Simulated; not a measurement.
# Ag4Cl: a trial structure relaxed

Where does this trial cell of Ag4Cl go when cell and atoms are let free?

Program: an electronic-structure code. Level of theory: DFT PBE, scalar-relativistic, plane waves, PAW. These are calculated values, not measurements.

### 1 Starting point

Symmetry: Im-3m, No. 229, cubic system. Conventional cell: a = 5.998 Å, b = 5.998 Å, c = 5.998 Å, α = 90.00°, β = 90.00°, γ = 90.00°. Ag (site symmetry -3m) has 2 Cl at 2.60 Å as nearest neighbours. Around Cl (site symmetry m-3m) lie 8 Ag at 2.60 Å.

As a file:

```cif
data_structure
_symmetry_space_group_name_H-M 'P 1'
_symmetry_Int_Tables_number 1
_cell_length_a 5.1946
_cell_length_b 5.1946
_cell_length_c 5.1946
_cell_angle_alpha 109.471
_cell_angle_beta 109.471
_cell_angle_gamma 109.471
_cell_volume 107.91
loop_
_atom_site_label
_atom_site_type_symbol
_atom_site_fract_x
_atom_site_fract_y
_atom_site_fract_z
_atom_site_occupancy
Ag1 Ag 0.00000 0.00000 0.50000 1
Ag2 Ag 0.00000 0.50000 0.00000 1
Ag3 Ag 0.50000 0.00000 0.00000 1
Ag4 Ag 0.50000 0.50000 0.50000 1
Cl1 Cl 0.00000 0.00000 0.00000 1
```

The cell is invented: species swapped into a database cell of MnGa4 (Im-3m, No. 229), with Cl on the Mn sites and Ag on the Ga sites. Its size is a rough estimate.

### 2 A first look at the guess

File input.yaml:

```yaml
crystal:
  lattice:
    - [-2.99912199, 2.99912199, 2.99912199]
    - [2.99912199, -2.99912199, 2.99912199]
    - [2.99912199, 2.99912199, -2.99912199]
  atoms:
    - { symbol: Ag, position: [0.0, 0.0, 0.5] }
    - { symbol: Ag, position: [0.0, 0.5, 0.0] }
    - { symbol: Ag, position: [0.5, 0.0, 0.0] }
    - { symbol: Ag, position: [0.5, 0.5, 0.5] }
    - { symbol: Cl, position: [0.0, 0.0, 0.0] }
basis:
  ecutwfc: 420
kpoints:
  mp_grid: { grid: [4, 4, 4] }
hamiltonian:
  xc: pbe
scf:
  occupations: { method: gaussian, width: 0.1 }
  lower_state_search: "off"
output:
  forces: true
  stress: true
  eigenvalues: true
```

Started as:

```bash
> dft run input.yaml --threads 1 --pin off --max-ram 2048MiB --backend cpu --events-out ev --progress --plain --runs-dir out
```

What it wrote (excerpt; [...] marks lines left out):

```text
[...]
SCF converged after 6 iterations
Free energy (F): -31438.973829 eV
[...]
E sigma→0 (E₀):  -31438.968517 eV
Entropy (-TS):   -0.010624 eV (-2.125 meV/atom)
Fermi energy:    11.882562 eV
[...]
--- Forces (eV/Å), atoms counted from 1 ---
  atom   1  Ag     0.00000000     0.00000000     0.00000000
  atom   2  Ag     0.00000000    -0.00000000     0.00000000
  atom   3  Ag     0.00000000     0.00000000     0.00000000
  atom   4  Ag     0.00000000    -0.00000000     0.00000000
  atom   5  Cl    -0.00000000     0.00000000     0.00000000
[...]
--- Stress (GPa, compression-positive) ---
        4.322955       0.000000       0.000000
       -0.000000       4.322955      -0.000000
        0.000000      -0.000000       4.322955
  P = ⅓ Tr σ = 4.3230 GPa (43.230 kbar)
--- Band table (eV; the first three rows and the last of 8) ---
[...]
```

Run time: 2.4 s. Hardware: 1 thread of Arm Neoverse V2, shared host; peak memory 0.33 GiB.

The probe gives pressure 4.3 GPa, largest force 0.00 eV/Å, gap on this mesh none (metal). A cheap, loose relaxation comes first.

### 3 Spin check on a coarse mesh

File input.yaml:

```yaml
crystal:
  lattice:
    - [-2.99912199, 2.99912199, 2.99912199]
    - [2.99912199, -2.99912199, 2.99912199]
    - [2.99912199, 2.99912199, -2.99912199]
  atoms:
    - { symbol: Ag, position: [0.0, 0.0, 0.5], spin: 1.0 }
    - { symbol: Ag, position: [0.0, 0.5, 0.0], spin: 1.0 }
    - { symbol: Ag, position: [0.5, 0.0, 0.0], spin: 1.0 }
    - { symbol: Ag, position: [0.5, 0.5, 0.5], spin: 1.0 }
    - { symbol: Cl, position: [0.0, 0.0, 0.0] }
basis:
  ecutwfc: 420
kpoints:
  mp_grid: { grid: [4, 4, 4] }
hamiltonian:
  xc: pbe
scf:
  occupations: { method: gaussian, width: 0.1 }
  lower_state_search: "off"
output:
  forces: true
  stress: true
  eigenvalues: true
  populations: true
magnetization:
  spin_polarized: true
```

Started as:

```bash
> dft run input.yaml --threads 1 --pin off --max-ram 2048MiB --backend cpu --events-out ev --progress --plain --runs-dir out
```

What it wrote (excerpt; [...] marks lines left out):

```text
[...]
SCF converged after 15 iterations
Magnetization: 0.0000 μB (41.5000 up, 41.5000 down)
Absolute magnetization: 0.0000 μB (∫|ρ↑−ρ↓|, with the PAW one-centre terms)
Spin contamination: 0.0000 ħ² per cell (⟨S²⟩ above its minimum at these occupations)
Per-site moments (μB) at R_I (Å): [(7.761453106883457e-8, 1.0713927808602723), (7.761453080277e-8, 1.0713927808602723), (7.761453106689046e-8, 1.0713927808602723), (7.761453071688365e-8, 1.0713927808602723), (4.210592002625857e-7, 1.0713927808602723)]
Free energy (F): -31438.973829 eV
[...]
E sigma→0 (E₀):  -31438.968518 eV
Entropy (-TS):   -0.010623 eV (-2.125 meV/atom)
Fermi energy:    11.882632 eV
[...]
--- Forces (eV/Å), atoms counted from 1 ---
  atom   1  Ag     0.00000000    -0.00000000    -0.00000000
  atom   2  Ag     0.00000000    -0.00000000     0.00000000
  atom   3  Ag     0.00000000    -0.00000000    -0.00000000
  atom   4  Ag     0.00000000    -0.00000000     0.00000000
  atom   5  Cl    -0.00000000     0.00000000    -0.00000000
[...]
--- Stress (GPa, compression-positive) ---
        4.322888      -0.000000       0.000000
        0.000000       4.322888      -0.000000
       -0.000000      -0.000000       4.322888
  P = ⅓ Tr σ = 4.3229 GPa (43.229 kbar)
--- Band table (eV; the first three rows and the last of 16) ---
[...]
--- Löwdin populations: 5 sites ---
  site symbol       q [e]    m [muB]
     0     Ag     18.7784    -0.0000
     1     Ag     18.7784    -0.0000
     2     Ag     18.7784    -0.0000
     3     Ag     18.7784    -0.0000
     4     Cl      7.3320     0.0000
  spilling = 0.006679 (of n_electrons = 83.000000)
```

It took 8.9 s on 1 thread of Arm Neoverse V2, shared host; peak memory 0.36 GiB.

Site by site:

| atom | Löwdin electrons |
| --- | --- |
| Ag1 | 18.78 |
| Ag2 | 18.78 |
| Ag3 | 18.78 |
| Ag4 | 18.78 |
| Cl5 | 7.33 |

The Löwdin counts miss 0.56 of the 83 electrons, which the atomic orbitals do not span, so they are no charges.

The same cell is solved with trial moments on Ag. The largest site moment that stays is 0.00 μB and the cell's total 0.00 μB. The workflow keeps spin only above 0.25 μB on a site, so the next run goes without spin.

### 4 Coarse relaxation

File input.yaml:

```yaml
crystal:
  lattice:
    - [-2.99912199, 2.99912199, 2.99912199]
    - [2.99912199, -2.99912199, 2.99912199]
    - [2.99912199, 2.99912199, -2.99912199]
  atoms:
    - { symbol: Ag, position: [0.0, 0.0, 0.5] }
    - { symbol: Ag, position: [0.0, 0.5, 0.0] }
    - { symbol: Ag, position: [0.5, 0.0, 0.0] }
    - { symbol: Ag, position: [0.5, 0.5, 0.5] }
    - { symbol: Cl, position: [0.0, 0.0, 0.0] }
basis:
  ecutwfc: 420
kpoints:
  mp_grid: { grid: [4, 4, 4] }
hamiltonian:
  xc: pbe
scf:
  occupations: { method: gaussian, width: 0.1 }
  lower_state_search: "off"
output:
  forces: true
  stress: true
  eigenvalues: true
relax:
  adjacent_minimum: "off"
  f_tol: 0.04
  max_steps: 70
  cell: { stress_tol: 0.4 }
```

Started as:

```bash
> dft run input.yaml --threads 1 --pin off --max-ram 2048MiB --backend cpu --events-out ev --progress --plain --runs-dir out
```

What it wrote:

```text
Warning: RAYON_NUM_THREADS=1 ignored (pool sized by the plan → 1); use --threads N
Engine: dft, aarch64-unknown-linux-gnu
Pseudopotentials: kind: paw
Pseudopotential: Ag, paw, valence charge 19, recommended cutoff 420 eV (normal), Ag.paw
Pseudopotential: Cl, paw, valence charge 7, recommended cutoff 420 eV (normal), Cl.paw
Functional definition: PBE
  parameter kappa = 0.804
  parameter beta = 0.06672455060314922
  exchange = pbe_x(kappa = kappa, mu = beta*pi^2/3)
  correlation = pbe_c(beta = beta)
Crystal: 5 atoms, lattice volume = 107.905 Å³
Basis set: ecut = 420 eV, 2123 PW (Γ), exchange–correlation on 72×72×72 points (8 copies of the dense FFT grid, shifted against one another)
Bands: 50, of which v1, the nominal top of the filled ones, is band 42 counted from 1 (41 counted from 0)
Symmetry: 48 space group operations
Space group: Im-3m (ITA 229), of the structure as read, at distance tolerance 4.8e-5 Å
k-points: 8 of 64
Non-local potential: Ag, projectors of the file, l = 0: 3, l = 1: 2, l = 2: 2, l = 3: 1
Non-local potential: Cl, projectors of the file, l = 0: 2, l = 1: 2, l = 2: 2
PAW form: soft (Blöchl's): semilocal exchange-correlation on the pseudo side does not see the compensation charge
PAW one-centre angular grid: Ag, 590 points (default); XC on 64 Gauss nodes
PAW one-centre angular grid: Cl, 110 points (default); XC on 64 Gauss nodes
Initial density: superposition of atomic densities (neutral atoms: chi_scale 0, normalization atom), corrected by the library's trained network
Initial wavefunctions: pseudopotential atomic-orbital guess
Functional: x = pbe(κ = 0.804, μ = 0.2195149727645171), c = pbe(β = 0.06672455060314922)
SCF iter   1: F=—  HF=-31438.976625 eV  |F-HF|=—  |Δ(HF+E_count)|=         —  Δρ=2.69e-3  dr2=1.52e-2  ethr=1.77e-3  ⟨swp⟩=7.0  Hψ=1424  notcnv=0  defer=1
preconditioner: auto → LDOS  [insulator: Δε(μ)=0.207 eV  Ē_g=9.322 eV  σ=0.100 eV  W_gap=0.73  n_scr=42 (ndim 8)  ℏωp=25.5 eV  f_vac=0.038  D(μ)=2.19/eV (n_scr^D=12)  ε∞_Penn≈8.5  β→1.0]
SCF iter   2: F=—  HF=-31438.974859 eV  |F-HF|=—  |Δ(HF+E_count)|=   1.77e-3  Δρ=1.85e-3  dr2=3.62e-3  ethr=1.83e-5  ⟨swp⟩=2.1  Hψ=653  notcnv=0  defer=1
SCF iter   3: F=—  HF=-31438.974527 eV  |F-HF|=—  |Δ(HF+E_count)|=   3.32e-4  Δρ=1.54e-3  dr2=2.40e-3  ethr=4.36e-6  ⟨swp⟩=2.0  Hψ=708  notcnv=0  defer=1
SCF iter   4: F=—  HF=-31438.973881 eV  |F-HF|=—  |Δ(HF+E_count)|=   6.46e-4  Δρ=1.95e-4  dr2=5.26e-5  ethr=2.89e-6  ⟨swp⟩=2.0  Hψ=555  notcnv=0  defer=1
SCF iter   5: F=—  HF=-31438.973829 eV  |F-HF|=—  |Δ(HF+E_count)|=   5.21e-5  Δρ=3.03e-5  dr2=1.80e-6  ethr=6.34e-8  ⟨swp⟩=2.0  Hψ=584  notcnv=0  defer=1
SCF iter   6: F=-31438.973829 eV  HF=-31438.973829 eV  |F-HF|=2.46e-8  |Δ(HF+E_count)|=   2.90e-7  Δρ=5.16e-6  dr2=3.80e-8  ethr=1.20e-10  ⟨swp⟩=7.5  Hψ=1698  notcnv=0
SCF 1 converged in 6 iterations: F = -31438.973829 eV  dr2 = 3.80e-8
relax step   1: F+E_penalty+E_count = -31438.97382916 eV  Δ(F+E_penalty+E_count) = +0.000e0 eV  max|allowed force component| = 4.039e-29 eV/Å  Δτ_max = 0.0000 Å  P = +4.323 GPa  Ω = 107.905 Å³  (6 SCF iters, dr2 threshold 1.00e-7 eV, accepted)
Crystal: 5 atoms, lattice volume = 117.291 Å³
Basis set: ecut = 420 eV, 2315 PW (Γ), exchange–correlation on 72×72×72 points (8 copies of the dense FFT grid, shifted against one another)
Initial density: handed on by an earlier stage of this run
Initial wavefunctions: those handed on with the density
iter 1 solved again at ethr=6.11e-5 eV; its pass at ethr=3.10e-3 eV (dr2=5.07e-2 eV) is discarded
SCF iter   1: F=—  HF=-31439.111662 eV  |F-HF|=—  |Δ(HF+E_count)|=         —  Δρ=5.03e-3  dr2=5.29e-2  ethr=6.11e-5  ⟨swp⟩=1.0  Hψ=1673  notcnv=0
preconditioner: auto → LDOS  [metal: Δε(μ)=0.102 eV  Ē_g=8.972 eV  σ=0.100 eV  W_gap=0.47  n_scr=42 (ndim 8)  ℏωp=24.5 eV  f_vac=0.047  D(μ)=4.27/eV (n_scr^D=42)  β→1.0]
SCF iter   2: F=—  HF=-31439.107129 eV  |F-HF|=—  |Δ(HF+E_count)|=   4.53e-3  Δρ=6.67e-3  dr2=4.72e-2  ethr=6.11e-5  ⟨swp⟩=2.0  Hψ=738  notcnv=0
SCF iter   3: F=—  HF=-31439.097767 eV  |F-HF|=—  |Δ(HF+E_count)|=   9.36e-3  Δρ=1.55e-3  dr2=7.82e-3  ethr=5.68e-5  ⟨swp⟩=2.0  Hψ=586  notcnv=0
SCF iter   4: F=—  HF=-31439.096368 eV  |F-HF|=—  |Δ(HF+E_count)|=   1.40e-3  Δρ=7.34e-4  dr2=1.36e-3  ethr=9.42e-6  ⟨swp⟩=1.9  Hψ=458  notcnv=0
SCF iter   5: F=—  HF=-31439.096003 eV  |F-HF|=—  |Δ(HF+E_count)|=   3.65e-4  Δρ=1.16e-4  dr2=1.96e-5  ethr=1.64e-6  ⟨swp⟩=2.0  Hψ=534  notcnv=0
SCF iter   6: F=—  HF=-31439.096015 eV  |F-HF|=—  |Δ(HF+E_count)|=   1.15e-5  Δρ=1.47e-5  dr2=2.37e-7  ethr=6.02e-10  ⟨swp⟩=7.0  Hψ=1941  notcnv=0
SCF iter   7: F=-31439.096015 eV  HF=-31439.096015 eV  |F-HF|=1.63e-8  |Δ(HF+E_count)|=   3.02e-7  Δρ=3.20e-6  dr2=1.17e-8  ethr=2.86e-10  ⟨swp⟩=2.9  Hψ=1405  notcnv=0
SCF 2 converged in 7 iterations: F = -31439.096015 eV  dr2 = 1.17e-8
relax step   2: F+E_penalty+E_count = -31439.09601494 eV  Δ(F+E_penalty+E_count) = -1.222e-1 eV  max|allowed force component| = 3.424e-29 eV/Å  Δτ_max = 0.0000 Å  P = +0.308 GPa  Ω = 117.291 Å³  energy of the carried Pulay correction = -2.800e-3 eV  (7 SCF iters, dr2 threshold 5.00e-7 eV, accepted)
Initial wavefunctions: pseudopotential atomic-orbital guess (no wavefunctions were taken with the density)
iter 1 solved again at ethr=2.93e-8 eV; its pass at ethr=3.10e-3 eV (dr2=2.43e-5 eV) is discarded
SCF iter   1: F=—  HF=-31439.097646 eV  |F-HF|=—  |Δ(HF+E_count)|=         —  Δρ=2.49e-4  dr2=7.41e-6  ethr=2.93e-8  ⟨swp⟩=3.2  Hψ=2413  notcnv=0
preconditioner: auto → LDOS  [metal: Δε(μ)=0.037 eV  Ē_g=8.926 eV  σ=0.100 eV  W_gap=0.20  n_scr=42 (ndim 8)  ℏωp=24.5 eV  f_vac=0.056  D(μ)=3.82/eV (n_scr^D=18)  β→1.0]
SCF iter   2: F=—  HF=-31439.098144 eV  |F-HF|=—  |Δ(HF+E_count)|=   4.98e-4  Δρ=9.12e-5  dr2=6.61e-6  ethr=8.93e-9  ⟨swp⟩=2.0  Hψ=734  notcnv=0
SCF iter   3: F=—  HF=-31439.098141 eV  |F-HF|=—  |Δ(HF+E_count)|=   3.67e-6  Δρ=3.45e-5  dr2=9.55e-7  ethr=7.96e-9  ⟨swp⟩=2.0  Hψ=731  notcnv=0
SCF iter   4: F=—  HF=-31439.098142 eV  |F-HF|=—  |Δ(HF+E_count)|=   1.41e-6  Δρ=8.21e-6  dr2=5.44e-8  ethr=1.15e-9  ⟨swp⟩=2.1  Hψ=582  notcnv=0
SCF iter   5: F=-31439.098142 eV  HF=-31439.098142 eV  |F-HF|=6.69e-10  |Δ(HF+E_count)|=   1.18e-7  Δρ=8.78e-7  dr2=8.25e-10  ethr=3.86e-12  ⟨swp⟩=3.0  Hψ=1593  notcnv=0
SCF 3 converged in 5 iterations: F = -31439.098142 eV  dr2 = 8.25e-10
relax step   3: F+E_penalty+E_count = -31439.09814216 eV  Δ(F+E_penalty+E_count) = -2.127e-3 eV  max|allowed force component| = 3.597e-29 eV/Å  Δτ_max = 0.0000 Å  P = +0.286 GPa  Ω = 117.291 Å³  stress off target by 2.86e-1 GPa  SCF on the basis re-selected at this cell (its energy is not comparable with the rows above)  (5 SCF iters)
basis re-selected at this cell: Δ(F+E_penalty+E_count) = -2.127e-3 eV, ΔP = -0.022 GPa vs the last step (what re-selecting the basis moved, of the pressure what is left beyond the Pulay correction that the steps carried, after the strain that the cell walked since its last selection, with what the two solves' SCF thresholds leave and, on support functions, any second-order correction that the steps lacked; it is no measure of the basis error at this ecutwfc). This SCF's stress stands 2.86e-1 GPa from its target on what of the cell is left free (relax.cell.stress_tol is 4.00e-1 GPa) and its largest allowed force component is 3.60e-29 eV/Å (relax.f_tol is 4.00e-2 eV/Å): within both
SCF converged after 5 iterations
Free energy (F): -31439.098142 eV
Harris-Foulkes:  -31439.098142 eV  (|F-HF|=6.69e-10)
Internal energy: -31439.079048 eV  (E = F + TS)
E sigma→0 (E₀):  -31439.088595 eV
Entropy (-TS):   -0.019094 eV (-3.819 meV/atom)
Fermi energy:    10.501848 eV
--- Per-component energies (eV) ---
  E_band       = -1433.757661
  E_kinetic    = 2269.817274
  E_local      = -12003.764064  (includes V_loc(G=0)·N_el)
  E_nonlocal   = 355.677525
  E_hartree    = 5325.400667
  E_xc         = -840.932467
  E_vxc        = -1053.677420  (∫ρ·V_xc dr)
  E_paw        = -16273.152719  (= ΣΔE_a)
  E_vpaw       = -1652.617386  (= ΣTr[D̂ρ^β])
  E_aug_tail   = 0.001333  (compensation charges beyond the density's cutoff)
  E_ewald      = -10272.126598
  E_smearing   = -0.019094  (= −TS)
  E_closure    = 0.000000  (closes the sum)
  Σ components = -31439.098142   (vs F -31439.098142, Δ=0.00e0)
--- Forces (eV/Å), atoms counted from 1 ---
  atom   1  Ag     0.00000000     0.00000000    -0.00000000
  atom   2  Ag     0.00000000    -0.00000000     0.00000000
  atom   3  Ag     0.00000000    -0.00000000    -0.00000000
  atom   4  Ag     0.00000000    -0.00000000     0.00000000
  atom   5  Cl    -0.00000000     0.00000000     0.00000000
  max |Σ_I F_I| component: 1.52e-28 eV/Å
--- Stress (GPa, compression-positive) ---
        0.286080       0.000000       0.000000
        0.000000       0.286080      -0.000000
        0.000000      -0.000000       0.286080
  P = ⅓ Tr σ = 0.2861 GPa (2.861 kbar)
--- Band table (eV; the first three rows and the last of 8) ---
  k-point 0: bands = ["-81.3098", "-81.3056", "-81.3056", "-81.3056", "-44.8501", "-44.8501", "-44.8501", "-44.8150", "-44.8086", "-44.8086", "-44.8086", "-44.7805", "-44.7805", "-44.7805", "-44.7674", "-44.7674", "-7.0193", "4.5646", "4.5646", "4.5646", "5.2035", "5.2035", "5.3412", "5.4619", "5.4619", "5.6448", "5.6448", "5.6448", "6.3322", "6.3322", "6.3322", "6.5503", "6.5503", "6.5503", "6.9211", "6.9211", "6.9211", "7.2176", "7.3725", "7.3725", "7.3725", "13.2418", "13.2418", "13.2418", "13.6149", "13.6149", "13.6149", "16.4983", "16.4983", "16.4983"]
  k-point 1: bands = ["-81.3092", "-81.3062", "-81.3056", "-81.3056", "-44.8488", "-44.8486", "-44.8445", "-44.8195", "-44.8060", "-44.8059", "-44.8025", "-44.7847", "-44.7846", "-44.7790", "-44.7734", "-44.7698", "-6.9657", "3.5945", "3.9515", "4.2858", "5.3410", "5.5872", "5.5993", "5.6647", "5.7036", "5.7328", "5.8551", "5.9595", "6.3072", "6.4611", "6.4885", "6.5420", "6.5636", "6.7307", "6.7588", "6.8554", "6.9122", "7.0804", "7.1230", "7.4236", "8.2342", "11.1185", "11.7625", "13.4139", "13.7039", "14.4951", "15.9456", "16.0158", "16.2767", "17.0632"]
  k-point 2: bands = ["-81.3077", "-81.3077", "-81.3056", "-81.3056", "-44.8475", "-44.8472", "-44.8316", "-44.8314", "-44.8012", "-44.8011", "-44.7911", "-44.7909", "-44.7880", "-44.7878", "-44.7748", "-44.7748", "-6.9105", "3.0117", "3.5744", "4.1170", "5.4843", "5.6254", "5.9256", "5.9793", "6.0184", "6.1476", "6.1569", "6.2256", "6.2558", "6.2604", "6.4526", "6.5653", "6.5881", "6.6104", "6.7275", "6.7433", "6.7574", "6.7577", "6.7592", "7.7696", "8.6406", "10.7480", "11.2503", "13.4760", "13.5532", "14.0239", "15.6942", "16.8705", "17.1982", "17.5854"]
  k-point 7: bands = ["-81.3077", "-81.3077", "-81.3077", "-81.3035", "-44.8617", "-44.8366", "-44.8366", "-44.8366", "-44.8120", "-44.8120", "-44.7871", "-44.7871", "-44.7871", "-44.7702", "-44.7702", "-44.7702", "-6.8044", "2.8755", "2.8755", "2.8755", "5.4595", "5.4595", "5.4595", "5.7626", "5.7626", "5.7626", "6.2302", "6.2302", "6.2302", "6.4656", "6.4656", "6.4656", "6.8505", "7.0111", "7.0111", "7.4046", "7.4046", "8.1007", "8.1007", "8.1007", "9.8769", "9.8769", "12.4161", "12.4161", "12.4161", "13.5160", "15.1165", "15.1165", "15.1165", "19.0325"]
--- Relaxed structure (2 steps of the walk, 2 accepted, 1 SCFs on fresh bases) ---
  F+E_penalty+E_count = -31439.09814216 eV   max|allowed force component| = 3.597e-29 eV/Å   (the final SCF, on the basis selected at the relaxed cell)
  cell:  # Å, volume = 117.2909 Å³
    - [-3.083671411022684, 3.083671411022684, 3.083671411022684]
    - [3.083671411022684, -3.083671411022684, 3.083671411022684]
    - [3.083671411022684, 3.083671411022684, -3.083671411022684]
  atoms:
    - { symbol: Ag, position: [0.0, 0.0, 0.5] }
    - { symbol: Ag, position: [0.0, 0.5, 0.0] }
    - { symbol: Ag, position: [0.5, 0.0, 0.0] }
    - { symbol: Ag, position: [0.5, 0.5, 0.5] }
    - { symbol: Cl, position: [5.9534008905353e-36, 3.67906796606114e-36, 7.759488801147133e-36] }
```

Wall time 7.9 s (1 thread of Arm Neoverse V2, shared host); peak memory 0.34 GiB.

The steps of the relaxation:

| step | energy from step 1 (eV/cell) | largest force component (eV/Å) | pressure (GPa) | volume (Å³) |
| --- | --- | --- | --- | --- |
| 1 | 0.0000 | 0.0000 | 4.32 | 107.91 |
| 2 | -0.1222 | 0.0000 | 0.31 | 117.29 |
| 3 | -0.1243 | 0.0000 | 0.29 | 117.29 |

Step 1 is the start. Step 3 repeats the geometry before it on a plane-wave basis chosen anew for that cell, so its energy need not be comparable with the rows above.

Lengths and angles in the start's conventional setting:

|  | before | after | change |
| --- | --- | --- | --- |
| a (Å) | 5.998 | 6.167 | +2.8 % |
| b (Å) | 5.998 | 6.167 | +2.8 % |
| c (Å) | 5.998 | 6.167 | +2.8 % |
| volume (Å³/atom) | 21.58 | 23.46 | +8.7 % |
| shortest distance (Å) | 2.597 | 2.671 | +2.8 % |
| space group (0.01 Å) | Im-3m | Im-3m | same |

Forces and stress were held to the start's 48 operations: a distortion of lower symmetry was not tested.

(Part 1 of 2 ends here.)
